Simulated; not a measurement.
# An interface of Pt on WS2, part 3 of 3

Aim: for WS2, strain Pt to the base's plane, then build the interface, and read its line-up and energy.

DFT PBE+D3(BJ), scalar-relativistic, plane waves, PAW.

## 9. Relaxing the stack

The COD entry's cell or inner coordinates are ideal or old and differ from later refinements, so a difference from it is no clean test against experiment.

Contents of input.yaml:

```yaml
crystal:
  lattice:
    - [5.4684362384, 0.0, 0.0]
    - [-2.7342181192, 4.7358047015, 0.0]
    - [0.0, 0.0, 18.5793717947]
  atoms:
    - { symbol: S, position: [0.3333333333, 0.3333333333, 0.0269115665] }
    - { symbol: S, position: [0.6666666667, 0.0, 0.0269115665] }
    - { symbol: S, position: [0.0, 0.6666666667, 0.0269115665] }
    - { symbol: W, position: [-0.3333333333, -0.3333333333, 0.111588259] }
    - { symbol: W, position: [0.0, 0.3333333333, 0.111588259] }
    - { symbol: W, position: [0.3333333333, 0.0, 0.111588259] }
    - { symbol: S, position: [0.3333333333, 0.3333333333, 0.1961996708] }
    - { symbol: S, position: [-0.3333333333, 0.0, 0.1961996708] }
    - { symbol: S, position: [0.0, -0.3333333333, 0.1961996708] }
    - { symbol: S, position: [0.0, 0.0, 0.3519659383] }
    - { symbol: S, position: [0.3333333333, -0.3333333333, 0.3519659383] }
    - { symbol: S, position: [-0.3333333333, 0.3333333333, 0.3519659383] }
    - { symbol: W, position: [-0.6666666667, -0.6666666667, 0.4366426308] }
    - { symbol: W, position: [-0.3333333333, 0.0, 0.4366426308] }
    - { symbol: W, position: [0.0, -0.3333333333, 0.4366426308] }
    - { symbol: S, position: [0.0, 0.0, 0.5212540425] }
    - { symbol: S, position: [-0.6666666667, -0.3333333333, 0.5212540425] }
    - { symbol: S, position: [-0.3333333333, -0.6666666667, 0.5212540425] }
    - { symbol: Pt, position: [0.1666666667, -0.1666666667, 0.6536589498] }
    - { symbol: Pt, position: [0.6666666667, -0.1666666667, 0.6536589498] }
    - { symbol: Pt, position: [0.1666666667, -0.6666666667, 0.6536589498] }
    - { symbol: Pt, position: [0.6666666667, -0.6666666667, 0.6536589498] }
    - { symbol: Pt, position: [0.0015855723, -0.0015855723, 0.7781195395] }
    - { symbol: Pt, position: [0.5015855723, -0.0015855723, 0.7781195395] }
    - { symbol: Pt, position: [0.0015855723, -0.5015855723, 0.7781195395] }
    - { symbol: Pt, position: [0.5015855723, -0.5015855723, 0.7781195395] }
    - { symbol: Pt, position: [-0.1634955221, 0.1634955221, 0.9025801292] }
    - { symbol: Pt, position: [0.3365044779, 0.1634955221, 0.9025801292] }
    - { symbol: Pt, position: [-0.1634955221, -0.3365044779, 0.9025801292] }
    - { symbol: Pt, position: [0.3365044779, -0.3365044779, 0.9025801292] }
basis:
  ecutwfc: 420
kpoints:
  mp_grid: { grid: [9, 9, 2] }
hamiltonian:
  xc: pbe
  dispersion: d3bj
scf:
  occupations: { method: gaussian, width: 0.1 }
output:
  forces: true
  stress: true
  eigenvalues: true
  populations: true
  write_density: true
  write_potential: true
  elf: true
  volumetric_format: npy
relax:
  adjacent_minimum: "off"
  f_tol: 0.02
  max_steps: 70
  cell: { fix: [a, b, gamma, alpha, beta], stress_tol: 0.15 }
```

Launch:

```bash
$ dft run input.yaml --threads 4 --pin off --max-ram 10240MiB --backend cpu --events-out ev --progress --plain --runs-dir out
```

Log:

```text
Warning: RAYON_NUM_THREADS=4 ignored (pool sized by the plan → 4); use --threads N
Engine: dft, x86_64-unknown-linux-gnu
Pseudopotentials: kind: paw
Pseudopotential: S, paw, valence charge 6, recommended cutoff 420 eV (normal), S.paw
Pseudopotential: W, paw, valence charge 14, recommended cutoff 420 eV (normal), W.paw
Pseudopotential: Pt, paw, valence charge 18, recommended cutoff 420 eV (normal), Pt.paw
Functional definition: PBE
  parameter kappa = 0.804
  parameter beta = 0.06672455060314922
  exchange = pbe_x(kappa = kappa, mu = beta*pi^2/3)
  correlation = pbe_c(beta = beta)
Crystal: 30 atoms, lattice volume = 481.158 Å³
Basis set: ecut = 420 eV, 9393 PW (Γ), exchange–correlation on 80×80×250 points (8 copies of the dense FFT grid, shifted against one another)
Bands: 224, of which v1, the nominal top of the filled ones, is band 186 counted from 1 (185 counted from 0)
Symmetry: 1 space group operations
Space group: P1 (ITA 1), of the structure as read, at distance tolerance 7.8e-5 Å
k-points: 82 of 162 (time reversal used)
Non-local potential: S, projectors of the file, l = 0: 2, l = 1: 2, l = 2: 2
Non-local potential: W, projectors of the file, l = 0: 3, l = 1: 2, l = 2: 2, l = 3: 1
Non-local potential: Pt, projectors of the file, l = 0: 3, l = 1: 2, l = 2: 2, l = 3: 1
PAW form: soft (Blöchl's): semilocal exchange-correlation on the pseudo side does not see the compensation charge
PAW one-centre angular grid: S, 110 points (default); XC on 64 Gauss nodes
PAW one-centre angular grid: W, 590 points (default); XC on 64 Gauss nodes
PAW one-centre angular grid: Pt, 590 points (default); XC on 64 Gauss nodes
Initial density: superposition of atomic densities (neutral atoms: chi_scale 0, normalization atom), corrected by the library's trained network
Initial wavefunctions: pseudopotential atomic-orbital guess
Functional: x = pbe(κ = 0.804, μ = 0.2195149727645171), c = pbe(β = 0.06672455060314922)
SCF iter   1: F=—  HF=-223437.360620 eV  |F-HF|=—  |Δ(HF+E_count)|=         —  Δρ=1.24e-2  dr2=4.87e0  ethr=1.77e-3  ⟨swp⟩=6.0  Hψ=68688  notcnv=0  defer=41
preconditioner: auto → LDOS  [metal: Δε(μ)=0.005 eV  Ē_g=7.370 eV  σ=0.100 eV  W_gap=0.03  n_scr=134 (ndim 8)  ℏωp=25.6 eV  f_vac=0.011  D(μ)=17.24/eV (n_scr^D=134)  β→1.0]
SCF iter   2: F=—  HF=-223437.273041 eV  |F-HF|=—  |Δ(HF+E_count)|=   8.76e-2  Δρ=8.25e-3  dr2=4.40e-1  ethr=1.31e-3  ⟨swp⟩=2.0  Hψ=21800  notcnv=0  defer=1784
SCF iter   3: F=—  HF=-223437.203306 eV  |F-HF|=—  |Δ(HF+E_count)|=   6.97e-2  Δρ=3.04e-3  dr2=3.00e-1  ethr=1.18e-4  ⟨swp⟩=2.0  Hψ=28106  notcnv=0  defer=2231
SCF iter   4: F=—  HF=-223437.177267 eV  |F-HF|=—  |Δ(HF+E_count)|=   2.60e-2  Δρ=1.40e-3  dr2=7.43e-2  ethr=8.07e-5  ⟨swp⟩=2.0  Hψ=22801  notcnv=0  defer=2231
SCF iter   5: F=—  HF=-223437.171705 eV  |F-HF|=—  |Δ(HF+E_count)|=   5.56e-3  Δρ=6.06e-4  dr2=4.66e-3  ethr=2.00e-5  ⟨swp⟩=2.0  Hψ=22997  notcnv=0  defer=2231
SCF iter   6: F=—  HF=-223437.171367 eV  |F-HF|=—  |Δ(HF+E_count)|=   3.37e-4  Δρ=2.53e-4  dr2=5.87e-4  ethr=1.25e-6  ⟨swp⟩=1.9  Hψ=20430  notcnv=0  defer=2216
SCF iter   7: F=—  HF=-223437.171341 eV  |F-HF|=—  |Δ(HF+E_count)|=   2.64e-5  Δρ=6.12e-5  dr2=4.63e-5  ethr=1.58e-7  ⟨swp⟩=2.0  Hψ=23284  notcnv=0  defer=2216
SCF iter   8: F=—  HF=-223437.171510 eV  |F-HF|=—  |Δ(HF+E_count)|=   1.69e-4  Δρ=2.57e-5  dr2=6.82e-6  ethr=1.24e-8  ⟨swp⟩=2.6  Hψ=27057  notcnv=0  defer=644
SCF iter   9: F=—  HF=-223437.171509 eV  |F-HF|=—  |Δ(HF+E_count)|=   5.41e-7  Δρ=1.09e-5  dr2=1.27e-6  ethr=1.83e-9  ⟨swp⟩=2.0  Hψ=24484  notcnv=0  defer=644
SCF iter  10: F=—  HF=-223437.171509 eV  |F-HF|=—  |Δ(HF+E_count)|=   1.38e-7  Δρ=4.85e-6  dr2=2.39e-7  ethr=3.40e-10  ⟨swp⟩=2.0  Hψ=24492  notcnv=0  defer=644
SCF iter  11: F=-223437.171509 eV  HF=-223437.171509 eV  |F-HF|=3.40e-8  |Δ(HF+E_count)|=   1.66e-8  Δρ=1.96e-6  dr2=3.85e-8  ethr=2.69e-11  ⟨swp⟩=14.2  Hψ=128635  notcnv=0
SCF 1 converged in 11 iterations: F = -223437.171509 eV  dr2 = 3.85e-8
relax step   1: F+E_penalty+E_count = -223437.17150904 eV  Δ(F+E_penalty+E_count) = +0.000e0 eV  max|allowed force component| = 1.073e0 eV/Å  Δτ_max = 0.0000 Å  P = +0.820 GPa  Ω = 481.158 Å³  fix = [a, b, alpha, beta, gamma]  reactions: a +0.016, b +0.011 GPa; alpha -0.005, beta +0.001, gamma +0.000 GPa/rad  (11 SCF iters, dr2 threshold 1.00e-7 eV, accepted)
Crystal: 30 atoms, lattice volume = 484.009 Å³
Basis set: ecut = 420 eV, 9429 PW (Γ), exchange–correlation on 80×80×250 points (8 copies of the dense FFT grid, shifted against one another)
Initial density: handed on by an earlier stage of this run
Initial wavefunctions: those handed on with the density
iter 1 solved again at ethr=1.70e-4 eV; its pass at ethr=3.10e-3 eV (dr2=6.31e-1 eV) is discarded
SCF iter   1: F=—  HF=-223437.277669 eV  |F-HF|=—  |Δ(HF+E_count)|=         —  Δρ=1.45e-2  dr2=6.30e-1  ethr=1.70e-4  ⟨swp⟩=1.9  Hψ=73015  notcnv=0
preconditioner: auto → Kerker (q_TF=auto, 2.611 Å⁻¹)  [metal: Δε(μ)=0.002 eV  Ē_g=7.348 eV  σ=0.100 eV  W_gap=0.01  n_scr=134 (ndim 8)  ℏωp=25.5 eV  f_vac=0.005  D(μ)=17.66/eV (n_scr^D=134)]
SCF iter   2: F=—  HF=-223437.236771 eV  |F-HF|=—  |Δ(HF+E_count)|=   4.09e-2  Δρ=8.02e-3  dr2=2.31e-1  ethr=1.69e-4  ⟨swp⟩=1.0  Hψ=18368  notcnv=0
SCF iter   3: F=—  HF=-223437.216394 eV  |F-HF|=—  |Δ(HF+E_count)|=   2.04e-2  Δρ=8.54e-4  dr2=1.69e-2  ethr=6.21e-5  ⟨swp⟩=1.0  Hψ=18368  notcnv=0
SCF iter   4: F=—  HF=-223437.215596 eV  |F-HF|=—  |Δ(HF+E_count)|=   7.98e-4  Δρ=3.06e-4  dr2=5.37e-3  ethr=4.53e-6  ⟨swp⟩=1.0  Hψ=18368  notcnv=0
SCF iter   5: F=—  HF=-223437.215417 eV  |F-HF|=—  |Δ(HF+E_count)|=   1.80e-4  Δρ=1.14e-4  dr2=2.06e-3  ethr=1.44e-6  ⟨swp⟩=1.2  Hψ=18389  notcnv=0
SCF iter   6: F=—  HF=-223437.215384 eV  |F-HF|=—  |Δ(HF+E_count)|=   3.22e-5  Δρ=6.61e-5  dr2=6.57e-4  ethr=5.54e-7  ⟨swp⟩=1.1  Hψ=18378  notcnv=0
SCF iter   7: F=—  HF=-223437.215353 eV  |F-HF|=—  |Δ(HF+E_count)|=   3.13e-5  Δρ=3.35e-5  dr2=6.13e-5  ethr=1.77e-7  ⟨swp⟩=1.4  Hψ=18549  notcnv=0
SCF iter   8: F=—  HF=-223437.215351 eV  |F-HF|=—  |Δ(HF+E_count)|=   2.41e-6  Δρ=1.15e-5  dr2=4.84e-6  ethr=1.65e-8  ⟨swp⟩=1.9  Hψ=22204  notcnv=0
SCF iter   9: F=-223437.215349 eV  HF=-223437.215351 eV  |F-HF|=1.65e-6  |Δ(HF+E_count)|=   1.44e-7  Δρ=4.85e-6  dr2=1.76e-6  ethr=8.06e-10  ⟨swp⟩=11.5  Hψ=133535  notcnv=0
SCF 2 converged in 9 iterations: F = -223437.215349 eV  dr2 = 1.76e-6
relax step   2: F+E_penalty+E_count = -223437.21534886 eV  Δ(F+E_penalty+E_count) = -4.384e-2 eV  max|allowed force component| = 3.625e-1 eV/Å  Δτ_max = 0.1852 Å  P = -2.301 GPa  Ω = 484.009 Å³  energy of the carried Pulay correction = -8.760e-4 eV  fix = [a, b, alpha, beta, gamma]  reactions: a -2.193, b -2.206 GPa; alpha +0.004, beta -0.015, gamma +1.260 GPa/rad  (9 SCF iters, dr2 threshold 3.00e-6 eV, accepted)
Crystal: 30 atoms, lattice volume = 485.605 Å³
Basis set: ecut = 420 eV, 9477 PW (Γ), exchange–correlation on 80×80×250 points (8 copies of the dense FFT grid, shifted against one another)
iter 1 solved again at ethr=8.85e-5 eV; its pass at ethr=3.10e-3 eV (dr2=3.29e-1 eV) is discarded
SCF iter   1: F=—  HF=-223437.350029 eV  |F-HF|=—  |Δ(HF+E_count)|=         —  Δρ=9.12e-3  dr2=3.72e-1  ethr=8.85e-5  ⟨swp⟩=1.2  Hψ=73063  notcnv=0
preconditioner: auto → LDOS  [metal: Δε(μ)=0.006 eV  Ē_g=7.358 eV  σ=0.100 eV  W_gap=0.04  n_scr=134 (ndim 8)  ℏωp=25.4 eV  f_vac=0.012  D(μ)=17.19/eV (n_scr^D=134)  β→1.0]
SCF iter   2: F=—  HF=-223437.327453 eV  |F-HF|=—  |Δ(HF+E_count)|=   2.26e-2  Δρ=2.51e-3  dr2=5.25e-2  ethr=8.85e-5  ⟨swp⟩=2.0  Hψ=28024  notcnv=0
SCF iter   3: F=—  HF=-223437.322805 eV  |F-HF|=—  |Δ(HF+E_count)|=   4.65e-3  Δρ=1.37e-3  dr2=5.98e-2  ethr=1.41e-5  ⟨swp⟩=2.0  Hψ=29180  notcnv=0
SCF iter   4: F=—  HF=-223437.316825 eV  |F-HF|=—  |Δ(HF+E_count)|=   5.98e-3  Δρ=7.22e-4  dr2=5.07e-3  ethr=1.41e-5  ⟨swp⟩=2.0  Hψ=20350  notcnv=0
SCF iter   5: F=—  HF=-223437.315954 eV  |F-HF|=—  |Δ(HF+E_count)|=   8.71e-4  Δρ=2.12e-4  dr2=7.83e-4  ethr=1.36e-6  ⟨swp⟩=2.5  Hψ=27156  notcnv=0
SCF iter   6: F=—  HF=-223437.315968 eV  |F-HF|=—  |Δ(HF+E_count)|=   1.42e-5  Δρ=8.94e-5  dr2=9.73e-5  ethr=2.10e-7  ⟨swp⟩=2.0  Hψ=20937  notcnv=0
SCF iter   7: F=—  HF=-223437.315958 eV  |F-HF|=—  |Δ(HF+E_count)|=   9.46e-6  Δρ=2.99e-5  dr2=1.13e-5  ethr=2.62e-8  ⟨swp⟩=2.2  Hψ=24999  notcnv=0
SCF iter   8: F=-223437.315957 eV  HF=-223437.315958 eV  |F-HF|=9.66e-7  |Δ(HF+E_count)|=   7.14e-7  Δρ=1.05e-5  dr2=1.11e-6  ethr=8.06e-10  ⟨swp⟩=12.3  Hψ=141793  notcnv=0
SCF 3 converged in 8 iterations: F = -223437.315957 eV  dr2 = 1.11e-6
relax step   3: F+E_penalty+E_count = -223437.31595675 eV  Δ(F+E_penalty+E_count) = -1.006e-1 eV  max|allowed force component| = 2.505e-1 eV/Å  Δτ_max = 0.0934 Å  P = -1.121 GPa  Ω = 485.605 Å³  energy of the carried Pulay correction = -1.364e-3 eV  fix = [a, b, alpha, beta, gamma]  reactions: a -1.309, b -1.320 GPa; alpha -0.003, beta -0.011, gamma +0.756 GPa/rad  (8 SCF iters, dr2 threshold 3.00e-6 eV, accepted)
Crystal: 30 atoms, lattice volume = 482.939 Å³
iter 1 solved again at ethr=2.06e-5 eV; its pass at ethr=3.10e-3 eV (dr2=7.68e-2 eV) is discarded
SCF iter   1: F=—  HF=-223437.329373 eV  |F-HF|=—  |Δ(HF+E_count)|=         —  Δρ=2.27e-3  dr2=7.68e-2  ethr=2.06e-5  ⟨swp⟩=1.9  Hψ=70993  notcnv=0
preconditioner: auto → Kerker (q_TF=auto, 2.612 Å⁻¹)  [metal: Δε(μ)=0.002 eV  Ē_g=7.414 eV  σ=0.100 eV  W_gap=0.01  n_scr=134 (ndim 8)  ℏωp=25.5 eV  f_vac=0.009  D(μ)=15.98/eV (n_scr^D=122)]
SCF iter   2: F=—  HF=-223437.327297 eV  |F-HF|=—  |Δ(HF+E_count)|=   2.08e-3  Δρ=1.17e-3  dr2=4.00e-2  ethr=2.06e-5  ⟨swp⟩=1.0  Hψ=18368  notcnv=0
SCF iter   3: F=—  HF=-223437.325978 eV  |F-HF|=—  |Δ(HF+E_count)|=   1.32e-3  Δρ=2.18e-4  dr2=9.75e-3  ethr=1.08e-5  ⟨swp⟩=1.0  Hψ=18368  notcnv=0
SCF iter   4: F=—  HF=-223437.325613 eV  |F-HF|=—  |Δ(HF+E_count)|=   3.65e-4  Δρ=1.52e-4  dr2=1.94e-3  ethr=2.62e-6  ⟨swp⟩=1.0  Hψ=18368  notcnv=0
SCF iter   5: F=—  HF=-223437.325640 eV  |F-HF|=—  |Δ(HF+E_count)|=   2.79e-5  Δρ=5.30e-5  dr2=1.65e-4  ethr=5.21e-7  ⟨swp⟩=1.1  Hψ=18388  notcnv=0
SCF iter   6: F=—  HF=-223437.325627 eV  |F-HF|=—  |Δ(HF+E_count)|=   1.33e-5  Δρ=2.06e-5  dr2=2.21e-5  ethr=4.42e-8  ⟨swp⟩=2.0  Hψ=22075  notcnv=0
SCF iter   7: F=-223437.325623 eV  HF=-223437.325626 eV  |F-HF|=2.65e-6  |Δ(HF+E_count)|=   1.49e-6  Δρ=8.06e-6  dr2=2.90e-6  ethr=8.06e-10  ⟨swp⟩=11.2  Hψ=150476  notcnv=0
SCF 4 converged in 7 iterations: F = -223437.325623 eV  dr2 = 2.90e-6
relax step   4: F+E_penalty+E_count = -223437.32562299 eV  Δ(F+E_penalty+E_count) = -9.666e-3 eV  max|allowed force component| = 1.406e-1 eV/Å  Δτ_max = 0.0253 Å  P = -0.518 GPa  Ω = 482.939 Å³  energy of the carried Pulay correction = -5.480e-4 eV  fix = [a, b, alpha, beta, gamma]  reactions: a -0.885, b -0.897 GPa; alpha -0.004, beta -0.012, gamma +0.516 GPa/rad  (7 SCF iters, dr2 threshold 3.00e-6 eV, accepted)
Crystal: 30 atoms, lattice volume = 483.426 Å³
iter 1 solved again at ethr=5.81e-7 eV; its pass at ethr=3.10e-3 eV (dr2=2.16e-3 eV) is discarded
SCF iter   1: F=—  HF=-223437.326957 eV  |F-HF|=—  |Δ(HF+E_count)|=         —  Δρ=6.18e-4  dr2=2.15e-3  ethr=5.81e-7  ⟨swp⟩=2.9  Hψ=67295  notcnv=0
preconditioner: auto → Kerker (q_TF=auto, 2.612 Å⁻¹)  [metal: Δε(μ)=0.014 eV  Ē_g=7.398 eV  σ=0.100 eV  W_gap=0.08  n_scr=134 (ndim 8)  ℏωp=25.5 eV  f_vac=0.009  D(μ)=16.50/eV (n_scr^D=122)]
SCF iter   2: F=—  HF=-223437.326872 eV  |F-HF|=—  |Δ(HF+E_count)|=   8.55e-5  Δρ=3.14e-4  dr2=8.97e-4  ethr=5.79e-7  ⟨swp⟩=1.0  Hψ=18368  notcnv=0
SCF iter   3: F=—  HF=-223437.326905 eV  |F-HF|=—  |Δ(HF+E_count)|=   3.36e-5  Δρ=3.87e-5  dr2=2.00e-4  ethr=2.41e-7  ⟨swp⟩=1.0  Hψ=18368  notcnv=0
SCF iter   4: F=—  HF=-223437.326898 eV  |F-HF|=—  |Δ(HF+E_count)|=   7.63e-6  Δρ=2.71e-5  dr2=6.37e-5  ethr=5.37e-8  ⟨swp⟩=1.1  Hψ=18375  notcnv=0
```

Run time: 47 min. Hardware: 4 threads of Intel Xeon at 2.50GHz (Skylake/Cascade Lake), shared host.

Time ran out before the run ended; nothing from it is used below.

## 10. Outcome

This closing draws on all 3 parts.

| quantity | value |
| --- | --- |
| strain of the film in the plane (xx, yy) | -1.6 %, -1.6 % |
| strain energy of the film | 6 meV/atom |
| excess energy, both interfaces (shift (0, 0)) | 2.40 J/m² |

**Reading.** The mean potential slopes too steeply across these thin layers for an offset or barrier to be read. Against the base's bulk and the strained film's bulk the cell costs 2.40 J/m² for its two interfaces. These runs have no spin-orbit coupling; with Pt, W it would split and shift bands.
